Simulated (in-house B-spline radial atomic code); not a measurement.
# Fm⁹³⁺: excited configurations

How much energy does it take to promote electrons of Fm⁹³⁺ to other shells? Each configuration is solved by itself and compared with the reference.

Method: Dirac-Hartree-Fock, average of configuration, Fermi nucleus, basis-set limit. Code: in-house B-spline radial atomic code version 1.

## Step 1: Starting point

| Item | Value |
| --- | --- |
| element | fermium (Z = 100) |
| charge | +93 |
| electrons | 7 |
| configuration | [He] 2s2 2p3 |
| Hamiltonian | Dirac-Coulomb |
| nucleus | Fermi, rms radius 5.885 fm |

Outer shells as boxes (Hund's rule):

[He] 2s2 2p3
```
[He] core
2s [↑↓]
2p [↑ ][↑ ][↑ ]
```

The boxes draw the filling by Hund's rule, which heavy ions in jj coupling don't follow; these runs average over all states of the configuration.

The run's settings:

```ini
Z = 100
electrons = 7.0
configuration = [He] 2s2 2p3
hamiltonian = dirac
method = hf
spin_polarised = False
nucleus = fermi
rms_radius = 5.885171946257791
mass_number = 257
atomic_mass = 257.095105419
speed_of_light = 137.035999084
```

The reference is known from an earlier run: -18532.289034 hartree in all. Up to eight levels, counted from the top:

```
orbital  occupation  energy (eV)  <r> (bohr)
  1s1/2           2    -155291.9     0.01197
  2s1/2           2     -38642.5     0.04832
  2p1/2           1     -38102.8     0.03846
  2p3/2           2     -31913.6     0.04911
```

## Step 2: Configuration [He] 2s1 2p3 3p1

The settings differ from step 1 so:

```diff
@@ -2,3 +2,3 @@
 electrons = 7.0
-configuration = [He] 2s2 2p3
+configuration = [He] 2s1 2p3 3p1
 hamiltonian = dirac
```

Main fields of the result record, rounded:

```text
{
  "status": "converged",
  "iterations": 6,
  "energy [hartree]": {"total": -17654.5343591, "kinetic": 24672.9812458, "nuclear": -42800.7222289, "coulomb": 583.201670088, "exact_exchange": -109.995046092},
  "breit [hartree]": {"gaunt": 27.39576, "retardation": -1.807931, "frequency_dependence": -0.6698021},
  "qed [hartree]": {"self_energy": 41.7055, "uehling": -12.29227, "wichmann_kroll": 0.7144961},
  "recoil [hartree]": 0.02955734,
  "total_with_corrections [hartree]": -17599.4590439,
  "orbitals [hartree, bohr; first row names the columns]": [
    ["name", "occ", "eps", "<r>"],
    ["1s1/2", 2.0, -5720.6932, 0.011972],
    ["2s1/2", 1.0, -1429.0472, 0.048183],
    ["2p1/2", 1.0, -1409.0546, 0.0383],
    ["2p3/2", 2.0, -1179.7912, 0.048913],
    ["3p1/2", 0.33333, -586.14423, 0.10807],
    ["3p3/2", 0.66667, -520.31371, 0.12376]
  ],
  "sum_r [bohr^k]": {"-1": 428.2646, "1": 0.3267877, "2": 0.02734373},
  "energy_minus_base [hartree]": 877.754675,
  "energy_minus_base_with_corrections [hartree]": 873.637292
}
```

Run time: 0.19 s. Hardware: 1 thread, shared host.

energy_minus_base is the energy less that of the reference run.

## Step 3: Run with [He] 2s2 2p2 6p1

The settings differ from step 2 so:

```diff
@@ -2,3 +2,3 @@
 electrons = 7.0
-configuration = [He] 2s1 2p3 3p1
+configuration = [He] 2s2 2p2 6p1
 hamiltonian = dirac
```

From the record:

```text
{
  "status": "converged",
  "iterations": 6,
  "energy [hartree]": {"total": -17413.9333398, "kinetic": 24812.8077755, "nuclear": -42647.8911716, "coulomb": 543.689278627, "exact_exchange": -122.539222262},
  "breit [hartree]": {"gaunt": 26.24969, "retardation": -1.462505, "frequency_dependence": -0.3731852},
  "qed [hartree]": {"self_energy": 44.43324, "uehling": -13.1922, "wichmann_kroll": 0.7619286},
  "recoil [hartree]": 0.03210003,
  "total_with_corrections [hartree]": -17357.4842721,
  "orbitals [hartree, bohr; first row names the columns]": [
    ["name", "occ", "eps", "<r>"],
    ["1s1/2", 2.0, -5731.1262, 0.011964],
    ["2s1/2", 2.0, -1434.9251, 0.048158],
    ["2p1/2", 0.66667, -1418.1098, 0.038289],
    ["2p3/2", 1.3333, -1188.8178, 0.048859],
    ["6p1/2", 0.33333, -135.35594, 0.50842],
    ["6p3/2", 0.66667, -127.59771, 0.5402]
  ],
  "sum_r [bohr^k]": {"-1": 426.7575, "1": 0.7405235, "2": 0.326908},
  "energy_minus_base [hartree]": 1118.35569,
  "energy_minus_base_with_corrections [hartree]": 1115.61206
}
```

It took 0.2 s on 1 thread, shared host.

## Step 4: Run with [He] 2s2 2p2 5d1

The settings differ from step 3 so:

```diff
@@ -2,3 +2,3 @@
 electrons = 7.0
-configuration = [He] 2s2 2p2 6p1
+configuration = [He] 2s2 2p2 5d1
 hamiltonian = dirac
```

From the record:

```text
{
  "status": "converged",
  "iterations": 7,
  "energy [hartree]": {"total": -17465.4900858, "kinetic": 24857.5441449, "nuclear": -42751.1706281, "coulomb": 550.742464377, "exact_exchange": -122.606066998},
  "breit [hartree]": {"gaunt": 26.19385, "retardation": -1.453762, "frequency_dependence": -0.3660721},
  "qed [hartree]": {"self_energy": 44.41848, "uehling": -13.18932, "wichmann_kroll": 0.7617186},
  "recoil [hartree]": 0.03226962,
  "total_with_corrections [hartree]": -17409.0929121,
  "orbitals [hartree, bohr; first row names the columns]": [
    ["name", "occ", "eps", "<r>"],
    ["1s1/2", 2.0, -5730.0098, 0.011964],
    ["2s1/2", 2.0, -1433.739, 0.04816],
    ["2p1/2", 0.66667, -1416.916, 0.038292],
    ["2p3/2", 1.3333, -1187.629, 0.048865],
    ["5d3/2", 0.4, -183.6642, 0.3502],
    ["5d5/2", 0.6, -180.45752, 0.3573]
  ],
  "sum_r [bohr^k]": {"-1": 427.7903, "1": 0.5653894, "2": 0.1542292},
  "energy_minus_base [hartree]": 1066.79895,
  "energy_minus_base_with_corrections [hartree]": 1064.00342
}
```

It took 0.31 s on 1 thread, shared host.

## Step 5: [He] 2s2 2p2 4f1

The settings differ from step 4 so:

```diff
@@ -2,3 +2,3 @@
 electrons = 7.0
-configuration = [He] 2s2 2p2 5d1
+configuration = [He] 2s2 2p2 4f1
 hamiltonian = dirac
```

From the record:

```text
{
  "status": "converged",
  "iterations": 7,
  "energy [hartree]": {"total": -17563.2485979, "kinetic": 24952.9175031, "nuclear": -42957.1787107, "coulomb": 563.485817755, "exact_exchange": -122.473208112},
  "breit [hartree]": {"gaunt": 26.16098, "retardation": -1.445662, "frequency_dependence": -0.3663077},
  "qed [hartree]": {"self_energy": 44.41386, "uehling": -13.18966, "wichmann_kroll": 0.7617363},
  "recoil [hartree]": 0.03251381,
  "total_with_corrections [hartree]": -17506.8811404,
  "orbitals [hartree, bohr; first row names the columns]": [
    ["name", "occ", "eps", "<r>"],
    ["1s1/2", 2.0, -5727.9502, 0.011964],
    ["2s1/2", 2.0, -1431.5443, 0.048157],
    ["2p1/2", 0.66667, -1414.7602, 0.038289],
    ["2p3/2", 1.3333, -1185.4312, 0.048861],
    ["4f5/2", 0.42857, -281.11179, 0.18572],
    ["4f7/2", 0.57143, -278.28878, 0.18882]
  ],
  "sum_r [bohr^k]": {"-1": 429.8504, "1": 0.3984082, "2": 0.05030621},
  "energy_minus_base [hartree]": 969.040436,
  "energy_minus_base_with_corrections [hartree]": 966.215196
}
```

Wall time 0.3 s (1 thread, shared host).

## Step 6: [He] 2s1 2p3 5g1

The settings differ from step 5 so:

```diff
@@ -2,3 +2,3 @@
 electrons = 7.0
-configuration = [He] 2s2 2p2 4f1
+configuration = [He] 2s1 2p3 5g1
 hamiltonian = dirac
```

From the record:

```text
{
  "status": "converged",
  "iterations": 6,
  "energy [hartree]": {"total": -17290.2186906, "kinetic": 24199.4801733, "nuclear": -41922.5205607, "coulomb": 541.461920137, "exact_exchange": -108.640223249},
  "breit [hartree]": {"gaunt": 26.56059, "retardation": -1.657727, "frequency_dependence": -0.6172355},
  "qed [hartree]": {"self_energy": 41.53879, "uehling": -12.27201, "wichmann_kroll": 0.7129605},
  "recoil [hartree]": 0.02951665,
  "total_with_corrections [hartree]": -17235.9238033,
  "orbitals [hartree, bohr; first row names the columns]": [
    ["name", "occ", "eps", "<r>"],
    ["1s1/2", 2.0, -5728.7956, 0.01197],
    ["2s1/2", 1.0, -1435.0731, 0.048142],
    ["2p1/2", 1.0, -1415.425, 0.03829],
    ["2p3/2", 2.0, -1185.684, 0.048894],
    ["5g7/2", 0.44444, -178.41191, 0.28769],
    ["5g9/2", 0.55556, -177.5621, 0.29003]
  ],
  "sum_r [bohr^k]": {"-1": 419.4823, "1": 0.4971466, "2": 0.10211},
  "energy_minus_base [hartree]": 1242.07034,
  "energy_minus_base_with_corrections [hartree]": 1237.17253
}
```

Wall time 0.3 s (1 thread, shared host).

## Step 7: The excitation energies

| net move | configuration | energy above the reference (eV) | with Breit, QED, recoil (eV) | largest <r> (bohr) |
| --- | --- | --- | --- | --- |
| 2s → 3p | [He] 2s1 2p3 3p1 | 23884.9 | 23772.9 | 0.124 |
| 2p → 4f | [He] 2s2 2p2 4f1 | 26368.9 | 26292.1 | 0.189 |
| 2p → 5d | [He] 2s2 2p2 5d1 | 29029.1 | 28953.0 | 0.357 |
| 2p → 6p | [He] 2s2 2p2 6p1 | 30432.0 | 30357.4 | 0.540 |
| 2s → 5g | [He] 2s1 2p3 5g1 | 33798.5 | 33665.2 | 0.290 |

Quantum defects of the promoted electron, δ = n − ζ/√(−2ε) with ζ = 94 and ε its orbital energy in hartree:

| promotion | δ |
| --- | --- |
| 2s → 3p | 0.146 |
| 2p → 4f | 0.024 |
| 2p → 5d | 0.070 |
| 2p → 6p | 0.174 |
| 2s → 5g | 0.017 |

The lowest of them is 2s → 3p at 23884.9 eV and the highest 2s → 5g at 33798.5 eV. 1 of them lies more than 2 % above the ionisation threshold that Koopmans' theorem gives (31913.6 eV), where such states can decay by emitting an electron. Of those tabulated, the defect is largest for 6p (0.17) and least for 5g (0.02); at this charge much of the defect is relativistic. Two partly filled shells share a symmetry and can mix in the average, which may lower the energy, for: 2s → 3p; 2p → 6p. These are averages over configurations, without correlation, not spectroscopic levels.
